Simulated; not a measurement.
# WF2 (septet): PBE, r2SCAN, PBE0, B3LYP, wB97M-V over vertical spin and charge gaps, def2-SVP

Aim: run WF2 (septet) with these functionals over vertical spin and charge gaps, and hold them against the top wave-function level at the same points.

The runs use an electronic-structure code, Gaussian basis; def2-SVP, all electrons in the functionals.

The runs, in order: PBE, r2SCAN, PBE0, B3LYP, wB97M-V, at charge 0, septet; charge 0, quintet; charge 0, nonet; charge 1, sextet; charge 1, octet.

18 further runs of the same task are left out: 11 for a known fault of the program, 2 that didn't finish, 5 set aside as unsound or not needed.

## 1. The geometry

The geometry is a PBE0/def2-TZVP stationary point (not a proven minimum). No spin-orbit coupling is included. Elements past krypton take def2 core potentials.

3 atoms, charge 0, spin multiplicity 7.

Atoms are counted from 1 here; the program's logs count them from 0.

Bond lengths: W1–F2 2.107 Å, W1–F3 2.107 Å. Angles: F2–W1–F3 180.0°.

No dispersion term is added; wB97M-V holds VV10 nonlocal correlation. B3LYP takes the VWN-RPA correlation.

The geometry shown and the zero of energy belong to the point charge 0, septet. The yardstick, UCCSD(T), and other wave-function levels (R restricted, U unrestricted, valence and pair active spaces) come from earlier runs.

## 2. PBE, charge 0, septet

Contents of in.yaml:

```yaml
crystal:
  periodic: [false, false, false]
  atoms:
    - {symbol: W, position_ang: [0.000000, 0.000000, 0.000000]}
    - {symbol: F, position_ang: [0.000000, 0.000000, -2.106600]}
    - {symbol: F, position_ang: [0.000000, 0.000000, 2.106600]}
basis:
  gaussian: {orbitals: def2-SVP}
magnetization: {spin_polarized: true, initial_magnetization: 6}
hamiltonian: {xc: {name: PBE}}
output: {orbitals: {seedname: orbitals}}
```

Command:

```
$ dft run in.yaml --threads 1 --pin off --events-out ev --progress --plain --max-ram 4096MiB --backend cpu
```

Standard output:

```text
Functional definition: PBE
  name "PBE"
  cite "Perdew, Burke & Ernzerhof, Phys. Rev. Lett. 77, 3865 (1996) doi:10.1103/PhysRevLett.77.3865"
  parent pbe
  parameter kappa = 0.804
  parameter beta = 0.06672455060314922
  exchange = pbe_x(kappa = kappa, mu = beta*pi^2/3)
  correlation = pbe_c(beta = beta)
603 factors; their error is unknown
mean field evaluation 1: about -7244.7175 eV, gradient 1.5e1 eV
mean field evaluation 2: about -7244.7096 eV, gradient 1.5e1 eV
mean field evaluation 4: about -7245.9288 eV, gradient 2.4e0 eV
mean field evaluation 8: about -7245.9362 eV, gradient 1.7e0 eV
mean field evaluation 16: about -7245.9111 eV, gradient 2.1e-5 eV
mean field evaluation 32: about -7245.7009 eV, gradient 5.8e-2 eV
mean field evaluation 64: about -7245.8631 eV, gradient 3.4e0 eV
mean field -7245.91113487 eV, -266.2823227515 hartree, gradient 5.9e-6 eV, S^2 12.003309; 12 other end points of the search recorded, 0 dependent functions left out
reference -7245.91118633 eV, -266.2823246428 hartree; 19, 13 occupied and 41, 47 virtual orbitals, 603 factors
Total energy: -7245.91118633 eV, -266.2823246428 hartree
```

Wall time 7 s (1 thread of AMD EPYC 7R13, shared host).

From the report: ⟨S²⟩ of the determinant 12.003 (pure septet: 12.00).

## 3. PBE, charge 0, quintet

in.yaml, as its differences from that of step 2:

```diff
@@ -8,3 +8,3 @@
   gaussian: {orbitals: def2-SVP}
-magnetization: {spin_polarized: true, initial_magnetization: 6}
+magnetization: {spin_polarized: true, initial_magnetization: 4}
 hamiltonian: {xc: {name: PBE}}
```

Same command.

Standard output:

```text
Functional definition: PBE
  name "PBE"
  cite "Perdew, Burke & Ernzerhof, Phys. Rev. Lett. 77, 3865 (1996) doi:10.1103/PhysRevLett.77.3865"
  parent pbe
  parameter kappa = 0.804
  parameter beta = 0.06672455060314922
  exchange = pbe_x(kappa = kappa, mu = beta*pi^2/3)
  correlation = pbe_c(beta = beta)
603 factors; their error is unknown
mean field evaluation 1: about -7246.0712 eV, gradient 3.4e1 eV
mean field evaluation 2: about -7012.3728 eV, gradient 2.1e2 eV
mean field evaluation 4: about -7249.8057 eV, gradient 7.4e0 eV
mean field evaluation 8: about -7250.0827 eV, gradient 1.3e-1 eV
mean field evaluation 16: about -7250.0828 eV, gradient 2.3e-5 eV
mean field evaluation 32: about -7248.5994 eV, gradient 3.5e-5 eV
mean field -7250.08279380 eV, -266.4356283894 hartree, gradient 6.3e-6 eV, S^2 6.022984; 5 other end points of the search recorded, 0 dependent functions left out
reference -7250.08284092 eV, -266.4356301211 hartree; 18, 14 occupied and 42, 46 virtual orbitals, 603 factors
Total energy: -7250.08284092 eV, -266.4356301211 hartree
```

Run time: 5.5 s. Hardware: 1 thread of AMD EPYC 7R13, shared host.

From the report: ⟨S²⟩ of the determinant 6.023 (pure quintet: 6.00).

From charge 0, septet: -402.5 kJ/mol.

## 4. PBE, charge 0, nonet

in.yaml, as its differences from that of step 3:

```diff
@@ -8,3 +8,3 @@
   gaussian: {orbitals: def2-SVP}
-magnetization: {spin_polarized: true, initial_magnetization: 4}
+magnetization: {spin_polarized: true, initial_magnetization: 8}
 hamiltonian: {xc: {name: PBE}}
```

The command is unchanged.

Standard output, cut to the lines that bear on the results:

```text
Functional definition: PBE
  name "PBE"
  cite "Perdew, Burke & Ernzerhof, Phys. Rev. Lett. 77, 3865 (1996) doi:10.1103/PhysRevLett.77.3865"
  parent pbe
[...]
603 factors; their error is unknown
[...]
mean field -7236.38058615 eV, -265.9320815461 hartree, gradient 1.6e-6 eV, S^2 20.002715; 14 other end points of the search recorded, 0 dependent functions left out
reference -7236.38063410 eV, -265.9320833082 hartree; 20, 12 occupied and 40, 48 virtual orbitals, 603 factors
Total energy: -7236.38063410 eV, -265.9320833082 hartree
```

Wall time 31 s (1 thread of AMD EPYC 7R13, shared host).

From the report: ⟨S²⟩ of the determinant 20.003 (pure nonet: 20.00).

From charge 0, septet: +919.6 kJ/mol.

## 5. PBE, charge 1, sextet

in.yaml, as its differences from that of step 4:

```diff
@@ -8,3 +8,4 @@
   gaussian: {orbitals: def2-SVP}
-magnetization: {spin_polarized: true, initial_magnetization: 8}
+total_charge: 1
+magnetization: {spin_polarized: true, initial_magnetization: 5}
 hamiltonian: {xc: {name: PBE}}
```

Launched as before.

Standard output, cut to the lines that bear on the results:

```text
Functional definition: PBE
  name "PBE"
  cite "Perdew, Burke & Ernzerhof, Phys. Rev. Lett. 77, 3865 (1996) doi:10.1103/PhysRevLett.77.3865"
  parent pbe
[...]
603 factors; their error is unknown
[...]
mean field -7237.72478869 eV, -265.9814800783 hartree, gradient 2.1e-5 eV, S^2 8.756369; 13 other end points of the search recorded, 0 dependent functions left out
reference -7237.72483827 eV, -265.9814819004 hartree; 18, 13 occupied and 42, 47 virtual orbitals, 603 factors
Total energy: -7237.72483827 eV, -265.9814819004 hartree
```

Wall time 20 s (1 thread of AMD EPYC 7R13, shared host).

From the report: ⟨S²⟩ of the determinant 8.756 (pure sextet: 8.75).

From charge 0, septet: +789.9 kJ/mol.

## 6. PBE, charge 1, octet

in.yaml, as its differences from that of step 5:

```diff
@@ -9,3 +9,3 @@
 total_charge: 1
-magnetization: {spin_polarized: true, initial_magnetization: 5}
+magnetization: {spin_polarized: true, initial_magnetization: 7}
 hamiltonian: {xc: {name: PBE}}
```

Same command.

Standard output, cut to the lines that bear on the results:

```text
Functional definition: PBE
  name "PBE"
  cite "Perdew, Burke & Ernzerhof, Phys. Rev. Lett. 77, 3865 (1996) doi:10.1103/PhysRevLett.77.3865"
  parent pbe
[...]
603 factors; their error is unknown
[...]
mean field -7232.32981302 eV, -265.7832183791 hartree, gradient 6.4e-6 eV, S^2 15.752820; 22 other end points of the search recorded, 0 dependent functions left out
reference -7232.32986436 eV, -265.7832202659 hartree; 19, 12 occupied and 41, 48 virtual orbitals, 603 factors
Total energy: -7232.32986436 eV, -265.7832202659 hartree
```

Run time: 18 s. Hardware: 1 thread of AMD EPYC 7R13, shared host.

From the report: ⟨S²⟩ of the determinant 15.753 (pure octet: 15.75).

From charge 0, septet: +1310.4 kJ/mol.

## 7. r2SCAN, charge 0, septet

Contents of in.yaml:

```yaml
crystal:
  periodic: [false, false, false]
  atoms:
    - {symbol: W, position_ang: [0.000000, 0.000000, 0.000000]}
    - {symbol: F, position_ang: [0.000000, 0.000000, -2.106600]}
    - {symbol: F, position_ang: [0.000000, 0.000000, 2.106600]}
basis:
  gaussian: {orbitals: def2-SVP}
magnetization: {spin_polarized: true, initial_magnetization: 6}
hamiltonian: {xc: {name: r2SCAN}}
output: {forces: true}
```

Same command.

Standard output, cut to the lines that bear on the results:

```text
Functional definition: r2SCAN
  name "r2SCAN"
  cite "Furness, Kaplan, Ning, Perdew & Sun, J. Phys. Chem. Lett. 11, 8208 (2020) doi:10.1021/acs.jpclett.0c02405"
  cite "Furness, Kaplan, Ning, Perdew & Sun, J. Phys. Chem. Lett. 11, 9248 (2020) doi:10.1021/acs.jpclett.0c03077"
  parent r2scan
[...]
603 factors; their error is unknown
[...]
mean field -7248.83703307 eV, -266.3898475271 hartree, gradient 7.6e-8 eV, S^2 12.005896; 12 other end points of the search recorded, 0 dependent functions left out
[...]
reference -7248.83705914 eV, -266.3898484852 hartree; 19, 13 occupied and 41, 47 virtual orbitals, 603 factors
Total energy: -7248.83705914 eV, -266.3898484852 hartree
Atom 0 at     0.000000     0.000000     0.000000 Å, force     0.000000    -0.000000     0.000000 eV/Å
Atom 1 at     0.000000     0.000000    -2.106600 Å, force    -0.000000     0.000000    -0.127654 eV/Å
Atom 2 at     0.000000     0.000000     2.106600 Å, force    -0.000000     0.000000     0.127654 eV/Å
Dipole moment:     0.000000     0.000000    -0.000000 e Å
```

It took 22 s on 1 thread of AMD EPYC 7R13, shared host.

From the report: ⟨S²⟩ of the determinant 12.006 (pure septet: 12.00).

## 8. r2SCAN, charge 0, quintet

in.yaml, as its differences from that of step 7:

```diff
@@ -8,3 +8,3 @@
   gaussian: {orbitals: def2-SVP}
-magnetization: {spin_polarized: true, initial_magnetization: 6}
+magnetization: {spin_polarized: true, initial_magnetization: 4}
 hamiltonian: {xc: {name: r2SCAN}}
```

Launched as before.

Standard output, cut to the lines that bear on the results:

```text
Functional definition: r2SCAN
  name "r2SCAN"
  cite "Furness, Kaplan, Ning, Perdew & Sun, J. Phys. Chem. Lett. 11, 8208 (2020) doi:10.1021/acs.jpclett.0c02405"
  cite "Furness, Kaplan, Ning, Perdew & Sun, J. Phys. Chem. Lett. 11, 9248 (2020) doi:10.1021/acs.jpclett.0c03077"
  parent r2scan
[...]
603 factors; their error is unknown
[...]
mean field -7252.96989149 eV, -266.5417272726 hartree, gradient 1.0e-5 eV, S^2 6.027188; 4 other end points of the search recorded, 0 dependent functions left out
[...]
reference -7252.96991914 eV, -266.5417282887 hartree; 18, 14 occupied and 42, 46 virtual orbitals, 603 factors
Total energy: -7252.96991914 eV, -266.5417282887 hartree
Atom 0 at     0.000000     0.000000     0.000000 Å, force     0.000000    -0.000000     0.000000 eV/Å
Atom 1 at     0.000000     0.000000    -2.106600 Å, force    -0.000000     0.000000     3.764406 eV/Å
Atom 2 at     0.000000     0.000000     2.106600 Å, force    -0.000000     0.000000    -3.764406 eV/Å
Dipole moment:     0.000000     0.000000     0.000000 e Å
```

It took 10 s on 1 thread of AMD EPYC 7R13, shared host.

From the report: ⟨S²⟩ of the determinant 6.027 (pure quintet: 6.00).

From charge 0, septet: -398.8 kJ/mol.

## 9. r2SCAN, charge 0, nonet

in.yaml, as its differences from that of step 8:

```diff
@@ -8,4 +8,3 @@
   gaussian: {orbitals: def2-SVP}
-magnetization: {spin_polarized: true, initial_magnetization: 4}
+magnetization: {spin_polarized: true, initial_magnetization: 8}
 hamiltonian: {xc: {name: r2SCAN}}
-output: {forces: true}
```

Launched as before.

Standard output, cut to the lines that bear on the results:

```text
Functional definition: r2SCAN
  name "r2SCAN"
  cite "Furness, Kaplan, Ning, Perdew & Sun, J. Phys. Chem. Lett. 11, 8208 (2020) doi:10.1021/acs.jpclett.0c02405"
  cite "Furness, Kaplan, Ning, Perdew & Sun, J. Phys. Chem. Lett. 11, 9248 (2020) doi:10.1021/acs.jpclett.0c03077"
  parent r2scan
[...]
603 factors; their error is unknown
[...]
mean field -7239.84696781 eV, -266.0594687226 hartree, gradient 2.7e-6 eV, S^2 20.005520; 16 other end points of the search recorded, 0 dependent functions left out
reference -7239.84699247 eV, -266.0594696288 hartree; 20, 12 occupied and 40, 48 virtual orbitals, 603 factors
Total energy: -7239.84699247 eV, -266.0594696288 hartree
```

Wall time 72 s (1 thread of AMD EPYC 7R13, shared host).

From the report: ⟨S²⟩ of the determinant 20.006 (pure nonet: 20.00).

From charge 0, septet: +867.4 kJ/mol.

## 10. r2SCAN, charge 1, sextet

in.yaml, as its differences from that of step 9:

```diff
@@ -8,3 +8,4 @@
   gaussian: {orbitals: def2-SVP}
-magnetization: {spin_polarized: true, initial_magnetization: 8}
+total_charge: 1
+magnetization: {spin_polarized: true, initial_magnetization: 5}
 hamiltonian: {xc: {name: r2SCAN}}
```

The command is unchanged.

Standard output, cut to the lines that bear on the results:

```text
Functional definition: r2SCAN
  name "r2SCAN"
  cite "Furness, Kaplan, Ning, Perdew & Sun, J. Phys. Chem. Lett. 11, 8208 (2020) doi:10.1021/acs.jpclett.0c02405"
  cite "Furness, Kaplan, Ning, Perdew & Sun, J. Phys. Chem. Lett. 11, 9248 (2020) doi:10.1021/acs.jpclett.0c03077"
  parent r2scan
[...]
603 factors; their error is unknown
[...]
mean field -7240.48011767 eV, -266.0827365506 hartree, gradient 8.8e-6 eV, S^2 8.758566; 14 other end points of the search recorded, 0 dependent functions left out
reference -7240.48014070 eV, -266.0827373969 hartree; 18, 13 occupied and 42, 47 virtual orbitals, 603 factors
Total energy: -7240.48014070 eV, -266.0827373969 hartree
```

It took 42 s on 1 thread of AMD EPYC 7R13, shared host.

From the report: ⟨S²⟩ of the determinant 8.759 (pure sextet: 8.75).

From charge 0, septet: +806.3 kJ/mol.

## 11. r2SCAN, charge 1, octet

in.yaml, as its differences from that of step 10:

```diff
@@ -9,3 +9,3 @@
 total_charge: 1
-magnetization: {spin_polarized: true, initial_magnetization: 5}
+magnetization: {spin_polarized: true, initial_magnetization: 7}
 hamiltonian: {xc: {name: r2SCAN}}
```

Launched as before.

Standard output, cut to the lines that bear on the results:

```text
Functional definition: r2SCAN
  name "r2SCAN"
  cite "Furness, Kaplan, Ning, Perdew & Sun, J. Phys. Chem. Lett. 11, 8208 (2020) doi:10.1021/acs.jpclett.0c02405"
  cite "Furness, Kaplan, Ning, Perdew & Sun, J. Phys. Chem. Lett. 11, 9248 (2020) doi:10.1021/acs.jpclett.0c03077"
  parent r2scan
[...]
603 factors; their error is unknown
[...]
mean field -7235.87908297 eV, -265.9136516442 hartree, gradient 2.7e-6 eV, S^2 15.755547; 12 other end points of the search recorded, 0 dependent functions left out
reference -7235.87910586 eV, -265.9136524853 hartree; 19, 12 occupied and 41, 48 virtual orbitals, 603 factors
Total energy: -7235.87910586 eV, -265.9136524853 hartree
```

Run time: 35 s. Hardware: 1 thread of AMD EPYC 7R13, shared host.

From the report: ⟨S²⟩ of the determinant 15.756 (pure octet: 15.75).

From charge 0, septet: +1250.3 kJ/mol.

## 12. PBE0, charge 0, septet

in.yaml, as its differences from that of step 11:

```diff
@@ -8,4 +8,4 @@
   gaussian: {orbitals: def2-SVP}
-total_charge: 1
-magnetization: {spin_polarized: true, initial_magnetization: 7}
-hamiltonian: {xc: {name: r2SCAN}}
+magnetization: {spin_polarized: true, initial_magnetization: 6}
+hamiltonian: {xc: {name: PBE0}}
+output: {forces: true, orbitals: {seedname: orbitals}}
```

Same command.

Standard output, cut to the lines that bear on the results:

```text
Functional definition: PBE0
  name "PBE0"
  cite "Adamo & Barone, J. Chem. Phys. 110, 6158 (1999) doi:10.1063/1.478522"
  cite "Perdew, Burke & Ernzerhof, Phys. Rev. Lett. 77, 3865 (1996) doi:10.1103/PhysRevLett.77.3865"
  parent pbe
[...]
569 factors; integrals over basis functions are off by at most 5.5e-4 eV
[...]
mean field -7244.11930965 eV, -266.2164743892 hartree, gradient 2.4e-6 eV, S^2 12.006299; 3 other end points of the search recorded, 0 dependent functions left out
[...]
reference -7244.11934907 eV, -266.2164758380 hartree; 19, 13 occupied and 41, 47 virtual orbitals, 569 factors
Total energy: -7244.11934907 eV, -266.2164758380 hartree
Atom 0 at     0.000000     0.000000     0.000000 Å, force    -0.000000     0.000000     0.000000 eV/Å
Atom 1 at     0.000000     0.000000    -2.106600 Å, force     0.000000    -0.000000     0.046004 eV/Å
Atom 2 at     0.000000     0.000000     2.106600 Å, force     0.000000    -0.000000    -0.046004 eV/Å
Dipole moment:     0.000000     0.000000     0.000000 e Å
```

Run time: 4 s. Hardware: 1 thread of AMD EPYC 7R13, shared host.

From the report: ⟨S²⟩ of the determinant 12.006 (pure septet: 12.00).

## 13. PBE0, charge 0, quintet

in.yaml, as its differences from that of step 12:

```diff
@@ -8,3 +8,3 @@
   gaussian: {orbitals: def2-SVP}
-magnetization: {spin_polarized: true, initial_magnetization: 6}
+magnetization: {spin_polarized: true, initial_magnetization: 4}
 hamiltonian: {xc: {name: PBE0}}
```

Launched as before.

Standard output, cut to the lines that bear on the results:

```text
Functional definition: PBE0
  name "PBE0"
  cite "Adamo & Barone, J. Chem. Phys. 110, 6158 (1999) doi:10.1063/1.478522"
  cite "Perdew, Burke & Ernzerhof, Phys. Rev. Lett. 77, 3865 (1996) doi:10.1103/PhysRevLett.77.3865"
  parent pbe
[...]
569 factors; integrals over basis functions are off by at most 5.5e-4 eV
[...]
mean field -7248.58397988 eV, -266.3805479938 hartree, gradient 2.2e-5 eV, S^2 6.017200; 4 other end points of the search recorded, 0 dependent functions left out
[...]
reference -7248.58401536 eV, -266.3805492976 hartree; 18, 14 occupied and 42, 46 virtual orbitals, 569 factors
Total energy: -7248.58401536 eV, -266.3805492976 hartree
Atom 0 at     0.000000     0.000000     0.000000 Å, force    -0.000000     0.000000     0.000000 eV/Å
Atom 1 at     0.000000     0.000000    -2.106600 Å, force     0.000000    -0.000000     3.963796 eV/Å
Atom 2 at     0.000000     0.000000     2.106600 Å, force     0.000000    -0.000000    -3.963796 eV/Å
Dipole moment:     0.000000     0.000000    -0.000000 e Å
```

Wall time 3.1 s (1 thread of AMD EPYC 7R13, shared host).

From the report: ⟨S²⟩ of the determinant 6.017 (pure quintet: 6.00).

From charge 0, septet: -430.8 kJ/mol.

## 14. PBE0, charge 0, nonet

in.yaml, as its differences from that of step 13:

```diff
@@ -8,4 +8,4 @@
   gaussian: {orbitals: def2-SVP}
-magnetization: {spin_polarized: true, initial_magnetization: 4}
+magnetization: {spin_polarized: true, initial_magnetization: 8}
 hamiltonian: {xc: {name: PBE0}}
-output: {forces: true, orbitals: {seedname: orbitals}}
+output: {orbitals: {seedname: orbitals}}
```

Same command.

Standard output, cut to the lines that bear on the results:

```text
Functional definition: PBE0
  name "PBE0"
  cite "Adamo & Barone, J. Chem. Phys. 110, 6158 (1999) doi:10.1063/1.478522"
  cite "Perdew, Burke & Ernzerhof, Phys. Rev. Lett. 77, 3865 (1996) doi:10.1103/PhysRevLett.77.3865"
  parent pbe
[...]
569 factors; integrals over basis functions are off by at most 5.5e-4 eV
[...]
mean field -7235.68620789 eV, -265.9065636155 hartree, gradient 3.1e-6 eV, S^2 20.003810; 25 other end points of the search recorded, 0 dependent functions left out
reference -7235.68624422 eV, -265.9065649509 hartree; 20, 12 occupied and 40, 48 virtual orbitals, 569 factors
Total energy: -7235.68624422 eV, -265.9065649509 hartree
```

Wall time 52 s (1 thread of AMD EPYC 7R13, shared host).

From the report: ⟨S²⟩ of the determinant 20.004 (pure nonet: 20.00).

From charge 0, septet: +813.7 kJ/mol.

## 15. PBE0, charge 1, sextet

in.yaml, as its differences from that of step 14:

```diff
@@ -8,3 +8,4 @@
   gaussian: {orbitals: def2-SVP}
-magnetization: {spin_polarized: true, initial_magnetization: 8}
+total_charge: 1
+magnetization: {spin_polarized: true, initial_magnetization: 5}
 hamiltonian: {xc: {name: PBE0}}
```

Same command.

Standard output, cut to the lines that bear on the results:

```text
Functional definition: PBE0
  name "PBE0"
  cite "Adamo & Barone, J. Chem. Phys. 110, 6158 (1999) doi:10.1063/1.478522"
  cite "Perdew, Burke & Ernzerhof, Phys. Rev. Lett. 77, 3865 (1996) doi:10.1103/PhysRevLett.77.3865"
  parent pbe
[...]
569 factors; integrals over basis functions are off by at most 5.5e-4 eV
[...]
mean field -7235.77953262 eV, -265.9099932363 hartree, gradient 2.6e-6 eV, S^2 8.757173; 6 other end points of the search recorded, 0 dependent functions left out
reference -7235.77956867 eV, -265.9099945611 hartree; 18, 13 occupied and 42, 47 virtual orbitals, 569 factors
Total energy: -7235.77956867 eV, -265.9099945611 hartree
```

Wall time 9 s (1 thread of AMD EPYC 7R13, shared host).

From the report: ⟨S²⟩ of the determinant 8.757 (pure sextet: 8.75).

From charge 0, septet: +804.7 kJ/mol.

## 16. PBE0, charge 1, octet

in.yaml, as its differences from that of step 15:

```diff
@@ -9,3 +9,3 @@
 total_charge: 1
-magnetization: {spin_polarized: true, initial_magnetization: 5}
+magnetization: {spin_polarized: true, initial_magnetization: 7}
 hamiltonian: {xc: {name: PBE0}}
```

The command is unchanged.

Standard output, cut to the lines that bear on the results:

```text
Functional definition: PBE0
  name "PBE0"
  cite "Adamo & Barone, J. Chem. Phys. 110, 6158 (1999) doi:10.1063/1.478522"
  cite "Perdew, Burke & Ernzerhof, Phys. Rev. Lett. 77, 3865 (1996) doi:10.1103/PhysRevLett.77.3865"
  parent pbe
[...]
569 factors; integrals over basis functions are off by at most 5.5e-4 eV
[...]
mean field -7231.73727652 eV, -265.7614430645 hartree, gradient 6.6e-6 eV, S^2 15.753819; 6 other end points of the search recorded, 0 dependent functions left out
reference -7231.73731469 eV, -265.7614444674 hartree; 19, 12 occupied and 41, 48 virtual orbitals, 569 factors
Total energy: -7231.73731469 eV, -265.7614444674 hartree
```

It took 9.5 s on 1 thread of AMD EPYC 7R13, shared host.

From the report: ⟨S²⟩ of the determinant 15.754 (pure octet: 15.75).

From charge 0, septet: +1194.7 kJ/mol.

(Part 1 of 2 ends here.)
